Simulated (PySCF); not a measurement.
# 3-formyl-1-fluorobenzene: NMR shifts and electronic excitations in gas and solvents

Aim: compute the NMR shifts and electronic excitations of 3-formyl-1-fluorobenzene (`O=Cc1cccc(F)c1`), and see what a dielectric continuum does where one was used.

The runs use PySCF 2.14.0, with density-fitted response routines of our own; the level of theory stands in each step. All values are computed, except where a source is named. Atoms are numbered from 0 throughout.

**Measured values to compare with.**

From G. Saielli, R. Bini, A. Bagno, Computational 19F NMR. 2. Organic compounds, RSC Adv. 2014, ESI (exp. from Berger-Braun-Kalinowski 1994 and Everett 1995): 19F shift of F7 against CFCl3 (phase not stated) -111.9 ppm.

The results are compared with them further down.

### 1 The molecule as given

14 atoms, charge 0, multiplicity 1; geometry from: GFN2-xTB.

Bonds of the start (Å): O0–C1 1.20, C1–C2 1.47, C2–C3 1.40, C3–C4 1.38, C4–C5 1.39, C5–C6 1.39, C6–F7 1.35, C6–C8 1.38, C8–C2 1.39, C1–H9 1.11, C3–H10 1.08, C4–H11 1.08, C5–H12 1.08, C8–H13 1.08.

### 2 Optimising the geometry at PBE0-D3(BJ)/def2-SVP

The job: settings as JSON, then the geometry in Å.

```
{"job": {"xc": "PBE0", "basis": "def2-SVP", "d3": "d3bj", "grid": 1, "kind": "geom"}, "charge": 0, "multiplicity": 1}
O      3.144277    -0.498780     0.343458
C      2.334827     0.271396    -0.102365
C      0.875464     0.096891    -0.037453
C      0.337043    -1.032041     0.581103
C     -1.032127    -1.205437     0.649186
C     -1.882173    -0.257498     0.102244
C     -1.334670     0.858509    -0.509693
F     -2.161448     1.779261    -1.041453
C      0.029121     1.055632    -0.590649
H      2.649482     1.202785    -0.613168
H      1.016192    -1.758471     1.000367
H     -1.444802    -2.079628     1.128555
H     -2.954108    -0.369516     0.142448
H      0.422244     1.936424    -1.074748
```

Started as:

```console
$ OMP_NUM_THREADS=1 python probes_run.py task.json out
```

The driver reads the jobs from task.json and runs them one after another.

The program printed:

```text
step   0  E = -444.00306228  max force = 0.012902
step   1  E = -444.00425835  max force = 0.002005
step   2  E = -444.00429091  max force = 0.000897
step   3  E = -444.00427108  max force = 0.001741
step   4  E = -444.00429547  max force = 0.000653
step   5  E = -444.00430002  max force = 0.000762
step   6  E = -444.00430927  max force = 0.000584
step   7  E = -444.00431269  max force = 0.001281
step   8  E = -444.00432110  max force = 0.000554
step   9  E = -444.00432005  max force = 0.000398
optimisation converged
```

Run time: 4.1 min. Hardware: 1 thread, shared host.

Relaxation path:

| step | energy from step 0 (eV) | largest force component (eV/Å) |
| --- | --- | --- |
| 0 | 0.0000 | 0.6634 |
| 1 | -0.0325 | 0.1031 |
| 2 | -0.0334 | 0.0461 |
| 3 | -0.0329 | 0.0895 |
| 4 | -0.0336 | 0.0336 |
| 5 | -0.0337 | 0.0392 |
| 6 | -0.0339 | 0.0300 |
| 7 | -0.0340 | 0.0659 |
| 8 | -0.0343 | 0.0285 |
| 9 | -0.0342 | 0.0205 |

Close pairs (by a distance rule), those that changed most:

```csv
bond,before (Å),after (Å),change (Å)
C6–F7,1.347,1.330,-0.017
C8–H13,1.079,1.093,+0.014
C4–H11,1.079,1.092,+0.013
C5–H12,1.079,1.092,+0.013
C1–H9,1.108,1.121,+0.013
C3–H10,1.079,1.092,+0.013
C1–C2,1.471,1.482,+0.010
C4–C5,1.386,1.396,+0.010
```

The end geometry stands in the next job.

```csv
at the end point,value
point group (found at 0.08 Å tolerance),Cs
"rotational constants (GHz, main isotopes)","3.684, 1.116, 0.857"
dipole moment (D),1.95
```

### 3 NMR shieldings: PBE0/pcSseg-1 in chloroform

The job: settings as JSON, then the geometry in Å.

```
{"job": {"kind": "nmr", "xc": "PBE0", "basis": "pcSseg-1", "solvent": "chloroform", "pop": true}, "charge": 0, "multiplicity": 1}
O      3.064466    -0.463859     0.194559
C      2.226897     0.309757    -0.192408
C      0.767662     0.104466    -0.037935
C      0.288483    -1.048437     0.595289
C     -1.081407    -1.236352     0.736147
C     -1.978721    -0.283381     0.250616
C     -1.483690     0.855555    -0.374787
F     -2.339741     1.762600    -0.835982
C     -0.120120     1.066177    -0.527455
H      2.511153     1.262713    -0.709015
H      1.012917    -1.776698     0.965170
H     -1.465535    -2.132419     1.228630
H     -3.058875    -0.407665     0.348948
H      0.237736     1.971816    -1.023809
```

Level: GIAO PBE0/pcSseg-1 NMR shielding, non-relativistic, IEF-PCM chloroform.

The program printed:

```text
coarse grid: 12880 points
cycle   1  E = -444.0762081105  dE =  1.655e+00  |g| = 8.242e-01  |ddm| = 3.767e+00
cycle   2  E = -443.7566813957  dE =  3.195e-01  |g| = 1.534e+00  |ddm| = 2.622e+00
cycle   3  E = -444.2009900747  dE = -4.443e-01  |g| = 1.608e-01  |ddm| = 2.002e+00
cycle   4  E = -444.2056249057  dE = -4.635e-03  |g| = 6.755e-02  |ddm| = 1.967e-01
cycle   5  E = -444.2064544933  dE = -8.296e-04  |g| = 1.948e-02  |ddm| = 6.721e-02
cycle   6  E = -444.2065457468  dE = -9.125e-05  |g| = 5.317e-03  |ddm| = 2.039e-02
cycle   7  E = -444.2065522131  dE = -6.466e-06  |g| = 1.776e-03  |ddm| = 5.443e-03
final grid: 128128 points
cycle   8  E = -444.2764701377  dE = -1.800e-05  |g| = 1.173e-02  |ddm| = 4.364e-02
cycle   9  E = -444.2764082947  dE =  6.184e-05  |g| = 2.178e-02  |ddm| = 3.212e-02
cycle  10  E = -444.2764974794  dE = -8.918e-05  |g| = 1.715e-03  |ddm| = 2.152e-02
cycle  11  E = -444.2764981206  dE = -6.412e-07  |g| = 3.899e-04  |ddm| = 1.656e-03
cycle  12  E = -444.2764981486  dE = -2.800e-08  |g| = 1.325e-04  |ddm| = 4.244e-04
cycle  13  E = -444.2764981522  dE = -3.550e-09  |g| = 3.255e-05  |ddm| = 1.403e-04
cycle  14  E = -444.2764981524  dE = -2.267e-10  |g| = 1.172e-05  |ddm| = 3.966e-05
converged SCF energy = -444.2764981524

GIAO shielding tensors (ppm)
atom      isotropic    diamagn.    paramagn.     s11        s22        s33       span
  0 O     -298.359     399.510    -697.870   -885.689   -386.435    377.046   1262.735
  1 C      -12.630     243.097    -255.726    -96.372    -24.431     82.914    179.286
  2 C       42.619     263.854    -221.235    -43.491     11.455    159.893    203.384
  3 C       56.602     250.688    -194.086    -46.941     29.173    187.573    234.514
  4 C       47.701     255.168    -207.467    -58.049     26.216    174.936    232.985
  5 C       55.989     256.243    -200.255    -33.317     36.442    164.841    198.158
  6 C       13.850     253.354    -239.504    -75.698     30.987     86.260    161.958
  7 F      292.097     477.064    -184.966    218.338    289.194    368.760    150.423
  8 C       58.256     253.212    -194.957    -19.673     28.137    166.303    185.975
  9 H       21.388      27.101      -5.713     18.525     21.738     23.902      5.378
 10 H       23.052      32.061      -9.009     18.976     23.851     26.327      7.351
 11 H       23.390      29.646      -6.256     19.727     24.267     26.175      6.448
 12 H       23.592      28.736      -5.144     20.154     23.798     26.824      6.670
 13 H       23.590      30.940      -7.349     20.635     23.780     26.356      5.721
```

Wall time 63 s (1 thread, shared host).

Shifts follow as δ = σ(reference) − σ, with reference shieldings (ppm) from runs at the same level and on the same kind of geometry: 1H TMS 31.25, 13C TMS 185.2, 19F CFCl3 179.6, 17O H2O 341.0. The references are single molecules in the same continuum, so shifts against H2O, NH3, PH3, H3PO4 or CFCl3 are not on the usual liquid scales and can be off by tens of ppm.

```
atoms                              environment  σ (ppm)  δ (ppm)  measured
   C1                 aldehyde carbonyl carbon    -12.6    197.8         –
   C6         aromatic carbon bearing fluorine     13.8    171.3         –
   C2              substituted aromatic carbon     42.6    142.5         –
   C4                              aromatic CH     47.7    137.5         –
   C5                              aromatic CH     56.0    129.2         –
   C3                              aromatic CH     56.6    128.6         –
   C8                              aromatic CH     58.3    126.9         –
   H9  hydrogen on an aldehyde carbonyl carbon    21.39     9.86         –
  H10               hydrogen on an aromatic CH    23.05     8.20         –
  H11               hydrogen on an aromatic CH    23.39     7.86         –
  H13               hydrogen on an aromatic CH    23.59     7.66         –
  H12               hydrogen on an aromatic CH    23.59     7.65         –
   O0                          aldehyde oxygen   -298.4    639.3         –
   F7                            aryl fluorine    292.1   -112.5    -111.9
```

Measured data from: G. Saielli, R. Bini, A. Bagno, Computational 19F NMR. 2. Organic compounds, RSC Adv. 2014, ESI (exp. from Berger-Braun-Kalinowski 1994 and Everett 1995), against CFCl3.

Charges from the same density, by scheme (e):

```csv
atoms,Mulliken,IAO,Hirshfeld,ESP fit
O0,-0.39,-0.42,-0.25,-0.48
C1,0.39,0.26,0.13,0.40
C2,-0.39,-0.06,-0.02,0.11
C3,0.04,-0.14,-0.04,-0.22
C4,-0.07,-0.14,-0.03,-0.09
C5,-0.13,-0.17,-0.05,-0.34
C6,0.33,0.29,0.09,0.48
F7,-0.28,-0.26,-0.08,-0.22
C8,-0.05,-0.18,-0.05,-0.48
```

Mayer bond orders: O0–C1 1.98, C1–C2 1.02, C2–C3 1.36, C3–C4 1.44, C4–C5 1.40, C5–C6 1.43, C6–F7 0.89, C6–C8 1.42, C8–C2 1.32.

Ring of atoms C2, C3, C4, C5, C6, C8: NICS(0) -9.8, NICS(1) -11.4, NICS(1)zz -27.2 ppm (means of both faces).

### 4 Shielding tensors: PBE0/pcSseg-1 in cyclohexane

The job, as its differences from that of step 3:

```diff
@@ -1,2 +1,2 @@
-{"job": {"kind": "nmr", "xc": "PBE0", "basis": "pcSseg-1", "solvent": "chloroform", "pop": true}, "charge": 0, "multiplicity": 1}
+{"job": {"kind": "nmr", "xc": "PBE0", "basis": "pcSseg-1", "solvent": "cyclohexane", "pop": false}, "charge": 0, "multiplicity": 1}
 O      3.064466    -0.463859     0.194559
```

Method: GIAO PBE0/pcSseg-1 NMR shielding, non-relativistic, IEF-PCM cyclohexane.

The program printed:

```text
coarse grid: 12880 points
cycle   1  E = -444.0685564615  dE =  1.663e+00  |g| = 8.334e-01  |ddm| = 3.768e+00
cycle   2  E = -443.7022970468  dE =  3.663e-01  |g| = 1.606e+00  |ddm| = 2.860e+00
cycle   3  E = -444.1970963959  dE = -4.948e-01  |g| = 1.733e-01  |ddm| = 2.229e+00
cycle   4  E = -444.2024988178  dE = -5.402e-03  |g| = 7.269e-02  |ddm| = 2.190e-01
cycle   5  E = -444.2034405593  dE = -9.417e-04  |g| = 2.177e-02  |ddm| = 7.414e-02
cycle   6  E = -444.2035555972  dE = -1.150e-04  |g| = 6.277e-03  |ddm| = 2.411e-02
cycle   7  E = -444.2035647492  dE = -9.152e-06  |g| = 2.041e-03  |ddm| = 6.649e-03
final grid: 128128 points
cycle   8  E = -444.2735002483  dE = -1.603e-05  |g| = 1.213e-02  |ddm| = 4.363e-02
cycle   9  E = -444.2734267590  dE =  7.349e-05  |g| = 2.324e-02  |ddm| = 3.455e-02
cycle  10  E = -444.2735294379  dE = -1.027e-04  |g| = 1.772e-03  |ddm| = 2.362e-02
cycle  11  E = -444.2735301233  dE = -6.855e-07  |g| = 4.120e-04  |ddm| = 1.757e-03
cycle  12  E = -444.2735301560  dE = -3.269e-08  |g| = 1.442e-04  |ddm| = 4.722e-04
cycle  13  E = -444.2735301605  dE = -4.511e-09  |g| = 3.800e-05  |ddm| = 1.645e-04
cycle  14  E = -444.2735301608  dE = -3.159e-10  |g| = 1.335e-05  |ddm| = 4.597e-05
converged SCF energy = -444.2735301608

GIAO shielding tensors (ppm)
atom      isotropic    diamagn.    paramagn.     s11        s22        s33       span
  0 O     -315.505     398.892    -714.396   -918.322   -402.635    374.442   1292.764
  1 C      -10.843     243.059    -253.902    -97.136    -17.120     81.728    178.864
  2 C       42.514     263.846    -221.332    -43.946     11.546    159.941    203.887
  3 C       56.489     250.615    -194.126    -46.935     29.200    187.203    234.139
  4 C       47.978     255.392    -207.413    -58.057     27.594    174.398    232.455
  5 C       56.654     256.361    -199.707    -32.662     38.280    164.344    197.006
  6 C       13.839     253.025    -239.186    -75.466     30.314     86.669    162.135
  7 F      290.273     476.872    -186.599    215.557    287.343    367.919    152.362
  8 C       58.871     253.534    -194.663    -19.075     29.870    165.819    184.894
  9 H       21.411      27.186      -5.775     18.646     21.742     23.845      5.199
 10 H       23.071      32.034      -8.963     18.995     23.893     26.324      7.329
 11 H       23.495      29.773      -6.277     19.877     24.316     26.293      6.416
 12 H       23.714      28.859      -5.145     20.305     23.899     26.937      6.632
 13 H       23.741      31.095      -7.354     20.858     23.868     26.498      5.641
```

It took 51 s on 1 thread, shared host.

In short: δ C1 195.7, C6 171.0, C2 142.3, C4 136.8, H9 9.85, H10 8.19 ppm.

### 5 Shielding tensors: WP04/pcSseg-1 in chloroform

The job, as its differences from that of step 4:

```diff
@@ -1,2 +1,2 @@
-{"job": {"kind": "nmr", "xc": "PBE0", "basis": "pcSseg-1", "solvent": "cyclohexane", "pop": false}, "charge": 0, "multiplicity": 1}
+{"job": {"kind": "nmr", "xc": "WP04", "basis": "pcSseg-1", "solvent": "chloroform", "pop": false}, "charge": 0, "multiplicity": 1}
 O      3.064466    -0.463859     0.194559
```

With the program's defaults for keys left out, this is: GIAO WP04/pcSseg-1 NMR shielding, non-relativistic, IEF-PCM chloroform.

The program printed:

```text
coarse grid: 12880 points
cycle   1  E = -454.0690523991  dE =  1.523e+00  |g| = 1.229e+00  |ddm| = 3.881e+00
cycle   2  E = -453.2141389847  dE =  8.549e-01  |g| = 2.362e+00  |ddm| = 4.006e+00
cycle   3  E = -454.2979379404  dE = -1.084e+00  |g| = 3.950e-01  |ddm| = 3.400e+00
cycle   4  E = -454.3291208724  dE = -3.118e-02  |g| = 1.337e-01  |ddm| = 4.417e-01
cycle   5  E = -454.3317280452  dE = -2.607e-03  |g| = 5.590e-02  |ddm| = 1.257e-01
cycle   6  E = -454.3324350097  dE = -7.070e-04  |g| = 1.350e-02  |ddm| = 5.257e-02
cycle   7  E = -454.3324766287  dE = -4.162e-05  |g| = 5.447e-03  |ddm| = 1.493e-02
cycle   8  E = -454.3324841777  dE = -7.549e-06  |g| = 9.931e-04  |ddm| = 5.500e-03
final grid: 128128 points
cycle   9  E = -454.4344971097  dE = -4.170e-05  |g| = 1.026e-02  |ddm| = 5.263e-02
cycle  10  E = -454.4344380091  dE =  5.910e-05  |g| = 2.045e-02  |ddm| = 2.661e-02
cycle  11  E = -454.4345179493  dE = -7.994e-05  |g| = 2.841e-03  |ddm| = 1.902e-02
cycle  12  E = -454.4345195283  dE = -1.579e-06  |g| = 5.577e-04  |ddm| = 2.550e-03
cycle  13  E = -454.4345195763  dE = -4.800e-08  |g| = 1.711e-04  |ddm| = 5.527e-04
cycle  14  E = -454.4345195816  dE = -5.335e-09  |g| = 5.552e-05  |ddm| = 1.850e-04
cycle  15  E = -454.4345195823  dE = -7.016e-10  |g| = 2.034e-05  |ddm| = 5.955e-05
converged SCF energy = -454.4345195823

GIAO shielding tensors (ppm)
atom      isotropic    diamagn.    paramagn.     s11        s22        s33       span
  0 O     -269.226     401.641    -670.867   -803.632   -372.603    368.557   1172.189
  1 C      -22.557     245.559    -268.116   -109.218    -31.631     73.180    182.398
  2 C       30.371     262.997    -232.627    -54.049     -2.007    147.168    201.217
  3 C       42.543     251.976    -209.433    -61.311     16.096    172.843    234.154
  4 C       36.329     256.040    -219.712    -69.342     16.709    161.619    230.961
  5 C       43.345     256.705    -213.360    -45.850     22.744    153.142    198.992
  6 C        1.023     255.639    -254.616    -85.964     17.383     71.649    157.613
  7 F      296.019     480.896    -184.876    223.088    301.868    363.103    140.015
  8 C       45.517     254.870    -209.353    -32.642     14.968    154.224    186.866
  9 H       22.060      27.796      -5.736     19.284     22.350     24.545      5.261
 10 H       23.565      32.775      -9.210     19.647     23.980     27.067      7.421
 11 H       24.011      30.002      -5.991     20.540     24.585     26.909      6.369
 12 H       24.151      28.823      -4.671     20.801     24.118     27.535      6.734
 13 H       24.129      31.756      -7.627     21.116     24.104     27.168      6.052
```

It took 50 s on 1 thread, shared host.

This run: δ C1 195.7, C6 172.1, C2 142.7, C4 136.8, H9 9.49, H10 7.98 ppm.

### 6 NMR shieldings: wB97X-D/pcSseg-1 in chloroform

The job, as its differences from that of step 5:

```diff
@@ -1,2 +1,2 @@
-{"job": {"kind": "nmr", "xc": "WP04", "basis": "pcSseg-1", "solvent": "chloroform", "pop": false}, "charge": 0, "multiplicity": 1}
+{"job": {"kind": "nmr", "xc": "wB97X-D", "basis": "pcSseg-1", "solvent": "chloroform", "pop": false}, "charge": 0, "multiplicity": 1}
 O      3.064466    -0.463859     0.194559
```

Method: GIAO wB97X-D/pcSseg-1 NMR shielding, non-relativistic, IEF-PCM chloroform.

The program printed:

```text
coarse grid: 12880 points
cycle   1  E = -444.3803541372  dE =  1.978e+00  |g| = 9.088e-01  |ddm| = 3.724e+00
cycle   2  E = -444.2503936243  dE =  1.300e-01  |g| = 1.302e+00  |ddm| = 2.155e+00
cycle   3  E = -444.5431553888  dE = -2.928e-01  |g| = 8.596e-02  |ddm| = 1.378e+00
cycle   4  E = -444.5443272322  dE = -1.172e-03  |g| = 5.723e-02  |ddm| = 1.060e-01
cycle   5  E = -444.5449645794  dE = -6.373e-04  |g| = 1.048e-02  |ddm| = 5.631e-02
cycle   6  E = -444.5449935762  dE = -2.900e-05  |g| = 4.340e-03  |ddm| = 1.916e-02
cycle   7  E = -444.5449993250  dE = -5.749e-06  |g| = 1.258e-03  |ddm| = 7.176e-03
final grid: 128128 points
cycle   8  E = -444.6178638688  dE = -1.574e-04  |g| = 6.613e-03  |ddm| = 6.237e-02
cycle   9  E = -444.6178650987  dE = -1.230e-06  |g| = 6.919e-03  |ddm| = 1.368e-02
cycle  10  E = -444.6178719632  dE = -6.865e-06  |g| = 5.288e-04  |ddm| = 5.011e-03
cycle  11  E = -444.6178720607  dE = -9.752e-08  |g| = 2.871e-04  |ddm| = 1.647e-03
cycle  12  E = -444.6178720848  dE = -2.413e-08  |g| = 7.346e-05  |ddm| = 4.033e-04
cycle  13  E = -444.6178720888  dE = -3.991e-09  |g| = 2.850e-05  |ddm| = 2.690e-04
cycle  14  E = -444.6178720893  dE = -5.130e-10  |g| = 1.206e-05  |ddm| = 8.963e-05
converged SCF energy = -444.6178720893

GIAO shielding tensors (ppm)
atom      isotropic    diamagn.    paramagn.     s11        s22        s33       span
  0 O     -293.234     400.129    -693.363   -874.700   -386.851    381.850   1256.551
  1 C      -14.341     243.297    -257.638    -98.521    -28.559     84.058    182.579
  2 C       41.509     264.241    -222.732    -47.294     12.348    159.473    206.767
  3 C       55.350     251.367    -196.018    -50.001     28.580    187.469    237.470
  4 C       46.793     255.609    -208.816    -61.100     25.952    175.527    236.628
  5 C       55.136     256.841    -201.705    -35.755     36.084    165.079    200.834
  6 C       12.966     253.849    -240.883    -79.208     31.813     86.292    165.500
  7 F      300.890     477.268    -176.377    230.351    299.768    372.552    142.201
  8 C       57.190     254.343    -197.153    -22.490     28.047    166.012    188.502
  9 H       21.522      27.215      -5.693     18.623     21.861     24.082      5.459
 10 H       23.136      32.106      -8.969     19.055     23.907     26.447      7.391
 11 H       23.499      29.678      -6.179     19.884     24.338     26.276      6.392
 12 H       23.685      28.730      -5.045     20.257     23.883     26.916      6.660
 13 H       23.642      30.986      -7.345     20.670     23.827     26.428      5.759
```

It took 56 s on 1 thread, shared host.

This run: δ C1 199.6, C6 172.3, C2 143.8, C4 138.5, H9 9.84, H10 8.22 ppm.

### 7 Excited states and response: wB97X-D/def2-SVPD

The job, as its differences from that of step 6:

```diff
@@ -1,2 +1,2 @@
-{"job": {"kind": "nmr", "xc": "wB97X-D", "basis": "pcSseg-1", "solvent": "chloroform", "pop": false}, "charge": 0, "multiplicity": 1}
+{"job": {"kind": "uv", "xc": "wB97X-D", "basis": "def2-SVPD", "dynamic": true, "nstates": 6, "ntriplets": 0}, "charge": 0, "multiplicity": 1}
 O      3.064466    -0.463859     0.194559
```

With the program's defaults for keys left out, this is: TDDFT wB97X-D/def2-SVPD, vertical, gas phase, core orbitals frozen in the response.

The program printed:

```text
coarse grid: 12880 points
cycle   1  E = -444.1115442737  dE =  1.915e+00  |g| = 8.882e-01  |ddm| = 9.200e+00
cycle   2  E = -443.9231640091  dE =  1.884e-01  |g| = 1.387e+00  |ddm| = 4.263e+00
cycle   3  E = -444.2794786021  dE = -3.563e-01  |g| = 9.882e-02  |ddm| = 2.896e+00
cycle   4  E = -444.2810266196  dE = -1.548e-03  |g| = 6.237e-02  |ddm| = 3.359e-01
cycle   5  E = -444.2818099007  dE = -7.833e-04  |g| = 1.196e-02  |ddm| = 1.555e-01
cycle   6  E = -444.2818475238  dE = -3.762e-05  |g| = 4.839e-03  |ddm| = 5.873e-02
cycle   7  E = -444.2818552552  dE = -7.731e-06  |g| = 1.340e-03  |ddm| = 2.034e-02
final grid: 128128 points
cycle   8  E = -444.3533429848  dE = -1.032e-04  |g| = 6.592e-03  |ddm| = 2.989e-01
cycle   9  E = -444.3533434877  dE = -5.029e-07  |g| = 7.484e-03  |ddm| = 4.364e-02
cycle  10  E = -444.3533523795  dE = -8.892e-06  |g| = 5.367e-04  |ddm| = 9.180e-03
cycle  11  E = -444.3533524871  dE = -1.076e-07  |g| = 4.605e-04  |ddm| = 4.781e-03
cycle  12  E = -444.3533525383  dE = -5.116e-08  |g| = 1.425e-04  |ddm| = 1.264e-03
cycle  13  E = -444.3533525444  dE = -6.107e-09  |g| = 5.233e-05  |ddm| = 5.956e-04
cycle  14  E = -444.3533525457  dE = -1.285e-09  |g| = 1.405e-05  |ddm| = 2.472e-04
cycle  15  E = -444.3533525458  dE = -1.244e-10  |g| = 5.566e-06  |ddm| = 9.964e-05
converged SCF energy = -444.3533525458

Static polarisability (au): isotropic 84.304, principal 48.650 91.427 112.836

Singlet excitations
state   eV       nm        f      main configurations
  1   3.8726    320.2   0.00022   H-1->L 0.89, H-1->L+3 0.09
  2   4.8347    256.4   0.04297   H->L 0.75, H-2->L 0.10, H-2->L+1 0.08
  3   5.4512    227.4   0.19905   H-2->L 0.66, H->L 0.16, H->L+1 0.15
  4   6.5359    189.7   0.39903   H->L+1 0.66, H-2->L 0.20
  5   6.7187    184.5   0.00070   H-1->L+1 0.93
  6   6.8196    181.8   0.32664   H-2->L+1 0.77, H->L+1 0.08
```

It took 1.9 min on 1 thread, shared host.

Frontier orbitals and where they lie:

```
orbital      eV                      atoms
 HOMO−3  -12.56  C5 13 %, C4 13 %, F7 12 %
 HOMO−2   -9.92  C8 21 %, C4 20 %, C5 17 %
 HOMO−1   -9.78   O0 61 %, C1 16 %, H9 9 %
   HOMO   -9.46  C3 23 %, C6 20 %, C5 12 %
   LUMO   -0.47  C1 20 %, O0 19 %, C5 13 %
 LUMO+1    0.92  C4 23 %, C3 17 %, C8 17 %
 LUMO+2    2.35  C1 14 %, C8 13 %, C5 10 %
```

With each of the 6 states as a Gaussian band of 0.4 eV half-width at 1/e, the curve within the window shown has maxima at 228 nm (ε 8,200), 186 nm (ε 26,000) L/(mol cm). Beyond the last state computed it falls off for lack of states. The curve at chosen wavelengths:

(nm, ε (L/mol/cm)): (174, 9467), (182, 23449), (190, 23723), (198, 11924), (207, 3957), (215, 4799), (223, 7631), (231, 7990), (239, 5977), (247, 3891), (256, 2522), (264, 1760), (272, 1124), (280, 624), (288, 302), (296, 131), (305, 49), (313, 23), (321, 14), (329, 10), (337, 7), (345, 6), (354, 4), (362, 3), (370, 2), (378, 1)

Further results of this job:

```csv
property,computed
dipole moment (D),2.10
polarisability (Å³),12.49
HOMO–LUMO gap (eV),8.99
−ε(HOMO) (eV),9.46
C6 with itself (au),2703
```

(Part 1 of 2 ends here.)
